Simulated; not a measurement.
# Molecular dynamics of Be₈H₁₅O₁₆, charge -1

Input:

```yaml
accuracy: low
crystal:
  lattice:
    - [-4.509896, -4.657455, 0.0]
    - [4.509896, -4.657455, 0.0]
    - [0.0, 0.0, 7.028111]
  atoms:
    - { symbol: Be, position: [0.87425189, 0.90430773, 0.90614968] }
    - { symbol: Be, position: [0.80223618, 0.37449226, 0.36881658] }
    - { symbol: Be, position: [0.13752175, 0.58469053, 0.1047087] }
    - { symbol: Be, position: [0.12908945, 0.16873101, 0.66300433] }
    - { symbol: H, position: [0.87454592, 0.5330048, 0.91554537] }
    - { symbol: H, position: [0.96866328, 0.64096277, 0.46475281] }
    - { symbol: H, position: [1.03858512, 0.23798667, 0.10844368] }
    - { symbol: H, position: [0.32948552, 0.58219862, 0.60948906] }
    - { symbol: H, position: [0.75686326, 0.31552039, 0.68933659] }
    - { symbol: H, position: [0.01663009, 0.87592793, 0.23901765] }
    - { symbol: H, position: [0.15512343, 0.13271232, 0.36111671] }
    - { symbol: H, position: [0.0841103, 0.50513422, 0.7838816] }
    - { symbol: O, position: [0.80491918, 0.61627556, 0.45190542] }
    - { symbol: O, position: [0.96601258, 0.65054926, 0.94165374] }
    - { symbol: O, position: [0.90375443, 0.21854563, 0.54440494] }
    - { symbol: O, position: [0.38398481, 0.56032633, 0.00853893] }
    - { symbol: O, position: [0.65443347, 0.44300368, 0.75868599] }
    - { symbol: O, position: [0.12703475, 0.75142334, 0.24189996] }
    - { symbol: O, position: [0.06746393, 0.36178482, 0.18851866] }
    - { symbol: O, position: [0.19371374, 0.38657753, 0.77448041] }
    - { symbol: Be, position: [0.45106809, 0.38816148, 0.83890086] }
    - { symbol: Be, position: [0.29505053, 0.8361229, 0.3598759] }
    - { symbol: Be, position: [0.65760746, 0.08151816, 0.13191489] }
    - { symbol: Be, position: [0.65740073, 0.64084545, 0.63037648] }
    - { symbol: H, position: [0.35836192, 0.09224842, 0.96788548] }
    - { symbol: H, position: [0.45660433, 0.65128357, 0.077573] }
    - { symbol: H, position: [0.89368422, 0.05519374, 0.54775233] }
    - { symbol: H, position: [0.20437111, 0.87252306, 0.72769842] }
    - { symbol: H, position: [0.48640215, 0.39417229, 0.20408279] }
    - { symbol: H, position: [0.60729774, 0.77854474, 0.21079393] }
    - { symbol: H, position: [0.55166353, 0.91268767, 0.77337053] }
    - { symbol: O, position: [0.22536738, 0.04943849, 0.47383252] }
    - { symbol: O, position: [0.47961621, 0.17852203, 0.96254936] }
    - { symbol: O, position: [0.39312968, 0.68323596, 0.52371884] }
    - { symbol: O, position: [0.84864149, 0.03964383, 0.07211754] }
    - { symbol: O, position: [0.11499826, 0.98365215, 0.78169927] }
    - { symbol: O, position: [0.61366577, 0.32908071, 0.27767963] }
    - { symbol: O, position: [0.52210015, 0.91650518, 0.25302797] }
    - { symbol: O, position: [0.68665891, 0.85817986, 0.73666323] }
total_charge: -1
basis:
  ecutwfc: 420.0
kpoints:
  mp_grid: { grid: [2, 2, 2] }
hamiltonian:
  xc: pbesol
scf:
  occupations: { method: fermi_dirac, width: 0.05 }
  lower_state_search: "off"
md:
  timestep: 0.5
  n_steps: 70
  ensemble: nve
  temperature: 2400.0
  initial_velocities: maxwell_boltzmann
  seed: 236529
```

Command:

```bash
$ dft run input.yaml --threads 1 --pin off --max-ram 3072MiB --backend cpu --events-out ev --progress --plain --runs-dir out
```

It goes on from the last frame of an earlier run, with new velocities.

Output, in part (step lines):

```
md step     0: t =     0.00 fs  T =  2400.0 K  F+E_penalty+E_count = -9947.74523589 eV  E_kin = 11.788512 eV  conserved = -9935.95672399 eV  (10 SCF iters)
md step     1: t =     0.50 fs  T =  2415.5 K  F+E_penalty+E_count = -9947.83002382 eV  E_kin = 11.864529 eV  conserved = -9935.96549437 eV  (9 SCF iters)
md step     2: t =     1.00 fs  T =  2386.3 K  F+E_penalty+E_count = -9947.69625111 eV  E_kin = 11.721051 eV  conserved = -9935.97519979 eV  (9 SCF iters)
md step     3: t =     1.50 fs  T =  2295.4 K  F+E_penalty+E_count = -9947.24605518 eV  E_kin = 11.274893 eV  conserved = -9935.97116240 eV  (9 SCF iters)
md step     4: t =     2.00 fs  T =  2171.2 K  F+E_penalty+E_count = -9946.60691280 eV  E_kin = 10.664890 eV  conserved = -9935.94202319 eV  (9 SCF iters)
md step     5: t =     2.50 fs  T =  2099.2 K  F+E_penalty+E_count = -9946.23182552 eV  E_kin = 10.311152 eV  conserved = -9935.92067306 eV  (7 SCF iters)
md step     6: t =     3.00 fs  T =  2132.1 K  F+E_penalty+E_count = -9946.41601416 eV  E_kin = 10.472674 eV  conserved = -9935.94334006 eV  (6 SCF iters)
md step     7: t =     3.50 fs  T =  2214.9 K  F+E_penalty+E_count = -9946.85038815 eV  E_kin = 10.879102 eV  conserved = -9935.97128648 eV  (6 SCF iters)
[... lines left out ...]
```

The steps, from the saved trajectory:

```
time (fs)  T (K)  potential energy less start (eV)  conserved less start (meV/atom)
      0.0   2400                             0.000                             0.00
      1.0   2386                             0.049                            -0.47
      2.0   2171                             1.138                             0.38
      3.0   2132                             1.329                             0.34
      4.0   2263                             0.651                            -0.54
      5.0   2174                             1.109                             0.01
      6.0   2002                             1.966                             0.33
      7.0   1879                             2.571                             0.26
      8.0   1784                             3.039                             0.31
      9.0   1728                             3.314                             0.40
     10.0   1744                             3.234                             0.29
     11.0   1783                             3.025                            -0.10
     12.0   1721                             3.333                            -0.07
     13.0   1680                             3.547                             0.24
     14.0   1729                             3.280                            -0.46
     15.0   1616                             3.850                            -0.06
     16.0   1487                             4.502                             0.48
     17.0   1533                             4.259                             0.03
     18.0   1594                             3.958                            -0.08
     19.0   1567                             4.104                             0.31
     20.0   1590                             3.997                             0.48
     21.0   1725                             3.319                             0.04
     22.0   1795                             2.956                            -0.42
     23.0   1738                             3.273                             0.49
     24.0   1821                             2.831                            -0.28
     25.0   1840                             2.742                            -0.26
     26.0   1750                             3.202                             0.26
     27.0   1735                             3.268                             0.03
     28.0   1715                             3.362                            -0.06
     29.0   1618                             3.856                             0.34
     30.0   1584                             4.027                             0.44
     31.0   1677                             3.564                             0.38
     32.0   1853                             2.675                            -0.35
     33.0   1848                             2.696                            -0.38
     34.0   1789                             3.027                             0.71
     35.0   2002                             1.939                            -0.34
```

The run went to its last step. The conserved energy stayed within 0.92 meV per atom of its start (net change -0.34 meV per atom), so there is no drift, though single steps change it by up to 36 meV in the whole system, a sign of fast motions only just resolved. A run of 0.035 ps of so small a system gives no equilibrium averages. Limits of this set-up: low accuracy level, charged cell in a uniform background, uncorrected.

Mean squared displacements from the first frame to the last, about the centre of mass: Be 0.17 Å², H 0.51 Å², O 0.09 Å².

Last frame:

```xyz
39
Lattice="-4.5099 -4.6575 0.0000 4.5099 -4.6575 0.0000 0.0000 0.0000 7.0281" Properties=species:S:1:pos:R:3
Be 0.169 -8.296 6.065
Be -2.101 -6.072 2.519
Be 1.823 -2.853 0.865
Be 0.211 -1.284 4.515
H -1.732 -6.405 6.051
H -0.480 -7.317 2.430
H -3.621 -4.903 0.804
H 0.534 -4.269 3.809
H -1.866 -5.364 4.700
H 3.577 -4.157 1.848
H -0.266 -1.619 2.550
H 1.508 -3.163 5.187
O -0.769 -6.736 3.091
O -1.588 -7.385 6.275
O -2.854 -5.436 3.823
O 0.668 -4.422 0.472
O -0.882 -5.169 5.309
O 2.684 -4.151 1.667
O 1.340 -1.629 1.462
O 0.691 -2.778 5.284
Be -0.381 -4.141 6.310
Be 2.255 -5.382 2.875
Be -2.322 -3.240 0.880
Be 0.017 -6.081 4.536
H -0.801 -2.132 7.107
H 1.426 -5.111 0.851
H -2.921 -4.549 3.484
H 3.224 -4.519 4.886
H -0.545 -4.667 1.860
H 0.880 -6.446 1.829
H 1.996 -7.370 4.934
O -0.804 -1.583 3.261
O -1.424 -2.841 6.900
O 1.290 -4.875 3.986
O -3.448 -4.017 0.253
O 3.916 -5.117 5.479
O -1.397 -4.434 2.140
O 1.778 -6.453 1.705
O 0.989 -7.429 4.923
```

Run time: 12 min on 1 thread of Arm Neoverse V1, with other jobs on the host, peak memory 0.73 GiB.
